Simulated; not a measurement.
# In2GaAs3: a Ga vacancy

Aim: put a Ga vacancy into a supercell of In2GaAs3 (I-4m2 host), relax it, and see where its spin, its levels and any extra charge sit.

Method: DFT PBE, scalar-relativistic, plane waves, PAW.

## 1. The starting structure

The structure is tetragonal, space group I-4m2 (No. 119). Conventional cell: a = 4.280 Å, b = 4.280 Å, c = 18.120 Å, α = 90.00°, β = 90.00°, γ = 90.00°. Around In (site symmetry 2mm) lie 4 As at 2.66 to 2.67 Å. Ga (site symmetry -4m2) has 4 As at 2.54 Å in its first shell of neighbours. As (site symmetry -4m2) is surrounded by 4 In at 2.66 Å. As (site symmetry 2mm) has 2 Ga at 2.54 Å and 2 In at 2.67 Å in its first shell of neighbours.

Coordinates:

```
CELL_PARAMETERS angstrom
6.42055 -2.14018 -9.06006
-2.14018 6.42055 -9.06006
8.56074 8.56074 0.00000
ATOMIC_POSITIONS crystal
In 0.66324 0.66324 0.16838
In 0.16324 0.16324 0.16838
In 0.41324 0.91324 0.41838
In 0.91324 0.41324 0.41838
In 0.16324 0.16324 0.66838
In 0.66324 0.66324 0.66838
In 0.91324 0.41324 0.91838
In 0.41324 0.91324 0.91838
In 0.58676 0.08676 0.08162
In 0.08676 0.58676 0.08162
In 0.33676 0.33676 0.33162
In 0.83676 0.83676 0.33162
In 0.08676 0.58676 0.58162
In 0.58676 0.08676 0.58162
In 0.83676 0.83676 0.83162
In 0.33676 0.33676 0.83162
Ga 0.00000 0.00000 0.00000
Ga 0.50000 0.50000 0.00000
Ga 0.75000 0.25000 0.25000
Ga 0.25000 0.75000 0.25000
Ga 0.50000 0.50000 0.50000
Ga 0.00000 0.00000 0.50000
Ga 0.25000 0.75000 0.75000
Ga 0.75000 0.25000 0.75000
As 0.12500 0.37500 0.00000
As 0.62500 0.87500 0.00000
As 0.87500 0.62500 0.25000
As 0.37500 0.12500 0.25000
As 0.62500 0.87500 0.50000
As 0.12500 0.37500 0.50000
As 0.37500 0.12500 0.75000
As 0.87500 0.62500 0.75000
As 0.29953 0.54953 0.16274
As 0.79953 0.04953 0.16274
As 0.04952 0.79952 0.41274
As 0.54952 0.29952 0.41274
As 0.79952 0.04952 0.66274
As 0.29952 0.54952 0.66274
As 0.54952 0.29952 0.91274
As 0.04952 0.79952 0.91274
As 0.20048 0.95048 0.08726
As 0.70048 0.45048 0.08726
As 0.95048 0.20048 0.33726
As 0.45048 0.70048 0.33726
As 0.70048 0.45048 0.58726
As 0.20048 0.95048 0.58726
As 0.45048 0.70048 0.83726
As 0.95048 0.20048 0.83726
```

The runs take a perfect supercell of 48 atoms; the defect goes to fractional position (0.000, 0.000, 0.000).

## 2. The perfect supercell

input.yaml

```yaml
crystal:
  lattice:
    - [6.420552, -2.140184, -9.060064]
    - [-2.140184, 6.420552, -9.060064]
    - [8.560736, 8.560736, 0.0]
  atoms:
    - { symbol: In, position: [0.663244, 0.663244, 0.168378] }
    - { symbol: In, position: [0.163244, 0.163244, 0.168378] }
    - { symbol: In, position: [0.413244, 0.913244, 0.418378] }
    - { symbol: In, position: [0.913244, 0.413244, 0.418378] }
    - { symbol: In, position: [0.163244, 0.163244, 0.668378] }
    - { symbol: In, position: [0.663244, 0.663244, 0.668378] }
    - { symbol: In, position: [0.913244, 0.413244, 0.918378] }
    - { symbol: In, position: [0.413244, 0.913244, 0.918378] }
    - { symbol: In, position: [0.586756, 0.086756, 0.081622] }
    - { symbol: In, position: [0.086756, 0.586756, 0.081622] }
    - { symbol: In, position: [0.336756, 0.336756, 0.331622] }
    - { symbol: In, position: [0.836756, 0.836756, 0.331622] }
    - { symbol: In, position: [0.086756, 0.586756, 0.581622] }
    - { symbol: In, position: [0.586756, 0.086756, 0.581622] }
    - { symbol: In, position: [0.836756, 0.836756, 0.831622] }
    - { symbol: In, position: [0.336756, 0.336756, 0.831622] }
    - { symbol: Ga, position: [0.0, 0.0, 0.0] }
    - { symbol: Ga, position: [0.5, 0.5, 0.0] }
    - { symbol: Ga, position: [0.75, 0.25, 0.25] }
    - { symbol: Ga, position: [0.25, 0.75, 0.25] }
    - { symbol: Ga, position: [0.5, 0.5, 0.5] }
    - { symbol: Ga, position: [0.0, 0.0, 0.5] }
    - { symbol: Ga, position: [0.25, 0.75, 0.75] }
    - { symbol: Ga, position: [0.75, 0.25, 0.75] }
    - { symbol: As, position: [0.125, 0.375, 0.0] }
    - { symbol: As, position: [0.625, 0.875, 0.0] }
    - { symbol: As, position: [0.875, 0.625, 0.25] }
    - { symbol: As, position: [0.375, 0.125, 0.25] }
    - { symbol: As, position: [0.625, 0.875, 0.5] }
    - { symbol: As, position: [0.125, 0.375, 0.5] }
    - { symbol: As, position: [0.375, 0.125, 0.75] }
    - { symbol: As, position: [0.875, 0.625, 0.75] }
    - { symbol: As, position: [0.299527, 0.549526, 0.162737] }
    - { symbol: As, position: [0.799527, 0.049527, 0.162737] }
    - { symbol: As, position: [0.049524, 0.799523, 0.412738] }
    - { symbol: As, position: [0.549524, 0.299524, 0.412738] }
    - { symbol: As, position: [0.799524, 0.049523, 0.662738] }
    - { symbol: As, position: [0.299524, 0.549524, 0.662738] }
    - { symbol: As, position: [0.549524, 0.299523, 0.912738] }
    - { symbol: As, position: [0.049524, 0.799524, 0.912738] }
    - { symbol: As, position: [0.200476, 0.950477, 0.087262] }
    - { symbol: As, position: [0.700476, 0.450476, 0.087262] }
    - { symbol: As, position: [0.950476, 0.200477, 0.337262] }
    - { symbol: As, position: [0.450476, 0.700476, 0.337262] }
    - { symbol: As, position: [0.700476, 0.450477, 0.587262] }
    - { symbol: As, position: [0.200476, 0.950476, 0.587262] }
    - { symbol: As, position: [0.450476, 0.700477, 0.837262] }
    - { symbol: As, position: [0.950476, 0.200476, 0.837262] }
basis:
  ecutwfc: 420
  fft_grid_basis: typed
kpoints:
  mp_grid: { grid: [1, 1, 1] }
hamiltonian:
  xc: pbe
  pseudopotentials: { kind: paw }
scf:
  occupations: { method: gaussian, width: 0.05 }
output:
  forces: true
  stress: false
  eigenvalues: true
  bader: false
  write_density: true
  volumetric_format: npy
```

Command:

```console
$ dft run input.yaml --threads 8 --pin off --max-ram 16384MiB --backend cpu --events-out ev --progress --plain --runs-dir out
```

Standard output, cut to the lines that bear on the results:

```text
Warning: the atoms were moved onto the symmetric positions of the space group found under crystal.symmetry.tolerance 1.0e-5 (fractional; no operation is sought that the atoms, as they stand in a round, miss by more than twice it, and no atom is moved by as much as it), and the run uses [...]
Warning: RAYON_NUM_THREADS=8 ignored (pool sized by the plan → 8); use --threads N
[...]
Pseudopotentials: kind: paw
Pseudopotential: In, paw, valence charge 13, recommended cutoff 420 eV (normal), In.paw
Pseudopotential: Ga, paw, valence charge 13, recommended cutoff 420 eV (normal), Ga.paw
Pseudopotential: As, paw, valence charge 15, recommended cutoff 420 eV (normal), As.paw
Functional definition: PBE
[...]
Crystal: 48 atoms, lattice volume = 1327.955 Å³
[...]
SCF iter   1: F=—  HF=-236387.146060 eV  |F-HF|=—  |Δ(HF+E_count)|=         —  Δρ=2.45e-3  dr2=1.45e-1  ethr=1.77e-3  ⟨swp⟩=6.0  Hψ=1460  notcnv=0
[...]
SCF iter  10: F=-236387.084229 eV  HF=-236387.084229 eV  |F-HF|=4.13e-8  |Δ(HF+E_count)|=   1.38e-8  Δρ=9.14e-7  dr2=4.69e-8  ethr=1.49e-11  ⟨swp⟩=3.0  Hψ=920  notcnv=0
[...]
SCF converged after 10 iterations
Free energy (F): -236387.084229 eV
[...]
E sigma→0 (E₀):  -236387.051188 eV
Entropy (-TS):   -0.066083 eV (-1.377 meV/atom)
Fermi energy:    7.143660 eV
[...]
--- Forces (eV/Å), atoms counted from 1 ---
  atom   1  In    -0.01025271    -0.00283914     0.02224341
  atom   2  In    -0.01025271    -0.00283914     0.02224341
  atom   3  In    -0.01025271    -0.00283914     0.02224341
  atom   4  In    -0.01025271    -0.00283914     0.02224341
  atom   5  In    -0.01025271    -0.00283914     0.02224341
  atom   6  In    -0.01025271    -0.00283914     0.02224341
  atom   7  In    -0.01025271    -0.00283914     0.02224341
  atom   8  In    -0.01025271    -0.00283914     0.02224341
[...]
--- Band table (eV) ---
[...]
```

It took 17 s on 8 threads of Arm Neoverse N1, shared host; peak memory 1.9 GiB.

(Part 1 of 4 ends here.)
